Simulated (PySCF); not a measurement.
**CAM-B3LYP/6-31G(d) (spherical functions) run of CH4AlClS (SMILES C[S][AlH][Cl])**

Aim: the vertical ionisation energy of CH4AlClS at CAM-B3LYP/6-31G* (spherical functions), from 2 runs. Input form: a Python script.

The results are computed with PySCF 2.14.0.

## 1. Starting point

The species is CH4AlClS (8 atoms), meant as a singlet with charge 0. SMILES: `C[S][AlH][Cl]`. The shape is that of a PBE0-D4/def2-TZVP optimisation. This is one conformer, not always the lowest.

Bond lengths: C1–S2 1.824 Å, S2–Al3 2.158 Å, Al3–Cl4 2.092 Å, C1–H5 1.091 Å, C1–H6 1.089 Å, C1–H7 1.089 Å, Al3–H8 1.574 Å. Angles: C1–S2–Al3 100.1°, S2–Al3–Cl4 118.0°, S2–C1–H5 112.0°, S2–C1–H6 108.6°, S2–C1–H7 108.7°, S2–Al3–H8 120.9°, Cl4–Al3–H8 121.0°, H5–C1–H6 109.0°, H5–C1–H7 109.0°, H6–C1–H7 109.4°.

## 2. A single-point energy at CAM-B3LYP/6-31G(d) (spherical functions)

Input file run.py:

```python
from pyscf import gto, dft

mol = gto.Mole()
mol.atom = [
    ('C', (-1.003900, 0.824800, -0.567300)),
    ('S', (-0.818100, -0.960900, -0.245100)),
    ('Al', (1.154600, -0.986000, 0.629500)),
    ('Cl', (1.941400, -2.829900, 1.225800)),
    ('H', (-0.123700, 1.389800, -0.258700)),
    ('H', (-1.163400, 0.971100, -1.634500)),
    ('H', (-1.870600, 1.189500, -0.018200)),
    ('H', (1.975600, 0.344400, 0.812700)),
]
mol.charge = 0
mol.spin = 0
mol.max_memory = 1860
mol.basis = '6-31g*'
mol.verbose = 3
mol.build()

mf = dft.RKS(mol, xc='cam-b3lyp')
mf.grids.level = 8
mf.conv_tol = 1e-10
mf.kernel()
if not mf.converged:
    mf = mf.newton().run(mf.mo_coeff, mf.mo_occ)

e_final = mf.e_tot
print('E = %.10f Eh' % e_final)
```

Started as:

```
$ OMP_NUM_THREADS=1 python run.py
```

Output:

```text
converged SCF energy = -1141.37649050218
E = -1141.3764905022 Eh
```

Run time: 57 s. Hardware: 1 thread of Arm Neoverse V1, shared host; peak memory 0.43 GiB.

## 3. The doublet cation, same level

Input file job.py:

```python
from pyscf import gto, dft

system = gto.M(
    atom='''
C     -1.003900     0.824800    -0.567300
S     -0.818100    -0.960900    -0.245100
Al     1.154600    -0.986000     0.629500
Cl     1.941400    -2.829900     1.225800
H     -0.123700     1.389800    -0.258700
H     -1.163400     0.971100    -1.634500
H     -1.870600     1.189500    -0.018200
H      1.975600     0.344400     0.812700
''',
    basis='6-31g*',
    charge=1,
    verbose=4,
    spin=1,
    max_memory=1860,
)

mf = dft.UKS(system, xc='cam-b3lyp')
mf.conv_tol = 1e-10
mf.grids.level = 8
mf.kernel()
if not mf.converged:
    mf = mf.newton().run(mf.mo_coeff, mf.mo_occ)

e_tot = mf.e_tot
print(f'total energy: {e_tot:.8f} hartree')
```

Started as:

```
$ OMP_NUM_THREADS=1 python job.py
```

Output:

```text
PySCF version 2.14.0

[INPUT] num. atoms = 8
[INPUT] num. electrons = 55
[INPUT] charge = 1
[INPUT] spin (= nelec alpha-beta = 2S) = 1
[INPUT] symmetry False subgroup None
[INPUT] Mole.unit = angstrom
[INPUT] Symbol           X                Y                Z      unit          X                Y                Z       unit  Magmom
[INPUT]  1 C     -1.003900000000   0.824800000000  -0.567300000000 AA   -1.897096056451   1.558646107541  -1.072041630466 Bohr   0.0
[INPUT]  2 S     -0.818100000000  -0.960900000000  -0.245100000000 AA   -1.545984942507  -1.815837833095  -0.463171873131 Bohr   0.0
[INPUT]  3 Al     1.154600000000  -0.986000000000   0.629500000000 AA    2.181877783423  -1.863269958821   1.189582595414 Bohr   0.0
[INPUT]  4 Cl     1.941400000000  -2.829900000000   1.225800000000 AA    3.668714298231  -5.347735959907   2.316426283492 Bohr   0.0
[INPUT]  5 H     -0.123700000000   1.389800000000  -0.258700000000 AA   -0.233759121609   2.626341367921  -0.488872148425 Bohr   0.0
[INPUT]  6 H     -1.163400000000   0.971100000000  -1.634500000000 AA   -2.198507373319   1.835113039565  -3.088757350602 Bohr   0.0
[INPUT]  7 H     -1.870600000000   1.189500000000  -0.018200000000 AA   -3.534921688611   2.247829225170  -0.034393015467 Bohr   0.0
[INPUT]  8 H      1.975600000000   0.344400000000   0.812700000000 AA    3.733342931691   0.650821677300   1.535780421434 Bohr   0.0

nuclear repulsion = 240.894482273704
number of shells = 38
number of NR pGTOs = 196
number of NR cGTOs = 76
basis = 6-31g*
ecp = {}

******** <class 'pyscf.dft.uks.UKS'> ********
method = UKS
initial guess = minao
damping factor = 0
level_shift factor = 0
DIIS = <class 'pyscf.scf.diis.CDIIS'>
diis_start_cycle = 1
diis_space = 8
diis_damp = 0
SCF conv_tol = 1e-10
SCF conv_tol_grad = None
SCF max_cycles = 50
direct_scf = True
direct_scf_tol = 1e-13
number electrons alpha = 28  beta = 27
XC library pyscf.dft.libxc version 7.0.0
    S. Lehtola, C. Steigemann, M. J.T. Oliveira, and M. A.L. Marques.,  SoftwareX 7, 1–5 (2018)
XC functionals = cam-b3lyp
    T. Yanai, D. P. Tew, and N. C. Handy.,  Chem. Phys. Lett. 393, 51 (2004)
radial grids:
    Treutler-Ahlrichs [JCP 102, 346 (1995); DOI:10.1063/1.469408] (M4) radial grids

becke partition: Becke, JCP 88, 2547 (1988); DOI:10.1063/1.454033
pruning grids: <function nwchem_prune>
grids dens level: 8
symmetrized grids: False
atomic radii adjust function: <function treutler_atomic_radii_adjust>
small_rho_cutoff = 0
Set gradient conv threshold to 1e-05
tot grids = 656504
init E= -1141.50567794333
[... the frontier-level lines of each cycle are left out ...]

cycle= 1 E= -1140.95895330223  delta_E= 0.547  |g|= 0.27  |ddm|= 1.81
cycle= 2 E= -1140.97056587511  delta_E= -0.0116  |g|= 0.274  |ddm|= 0.838
cycle= 3 E= -1141.02297852264  delta_E= -0.0524  |g|= 0.034  |ddm|= 0.418
cycle= 4 E= -1141.02410006292  delta_E= -0.00112  |g|= 0.0119  |ddm|= 0.0618
cycle= 5 E= -1141.02431148967  delta_E= -0.000211  |g|= 0.00447  |ddm|= 0.0245
cycle= 6 E= -1141.024367513  delta_E= -5.6e-05  |g|= 0.0024  |ddm|= 0.0154
cycle= 7 E= -1141.02437966159  delta_E= -1.21e-05  |g|= 0.000868  |ddm|= 0.00648
cycle= 8 E= -1141.0243831745  delta_E= -3.51e-06  |g|= 0.000309  |ddm|= 0.0048
cycle= 9 E= -1141.02438370352  delta_E= -5.29e-07  |g|= 0.000119  |ddm|= 0.0019
cycle= 10 E= -1141.02438378265  delta_E= -7.91e-08  |g|= 3.76e-05  |ddm|= 0.000821
cycle= 11 E= -1141.02438378713  delta_E= -4.48e-09  |g|= 1.34e-05  |ddm|= 0.000175
cycle= 12 E= -1141.02438378761  delta_E= -4.77e-10  |g|= 4.36e-06  |ddm|= 6.68e-05
cycle= 13 E= -1141.02438378764  delta_E= -3.27e-11  |g|= 1.89e-06  |ddm|= 1.13e-05
Extra cycle  E= -1141.02438378765  delta_E= -9.09e-12  |g|= 1.21e-06  |ddm|= 6.02e-06
converged SCF energy = -1141.02438378765  <S^2> = 0.75362568  2S+1 = 2.0036224
total energy: -1141.02438379 hartree
```

Run time: 1.8 min. Hardware: 1 thread of Arm Neoverse V1, shared host; peak memory 0.44 GiB.

## 4. What came out

At CAM-B3LYP/6-31G* (spherical functions):

| quantity | value |
| --- | --- |
| singlet CH4AlClS: total energy | -1141.37649 Eh |
| singlet CH4AlClS: dipole moment | 2.88 D |
| singlet CH4AlClS: HOMO energy | -8.63 eV |
| singlet CH4AlClS: LUMO energy | -0.15 eV |
| singlet CH4AlClS: HOMO–LUMO gap | 8.48 eV |
| doublet cation: total energy | -1141.02438 Eh |
| doublet cation: HOMO energy (highest over α and β) | -14.89 eV |
| doublet cation: LUMO energy (lowest over α and β) | -10.55 eV |
| doublet cation: ⟨S²⟩ | 0.754 |
| vertical ionisation energy (to the doublet cation) | 9.581 eV |

The vertical ionisation energy comes to 9.58 eV (924 kJ/mol). −ε(HOMO) before ionisation, 8.63 eV, is 0.95 eV below this ionisation energy.
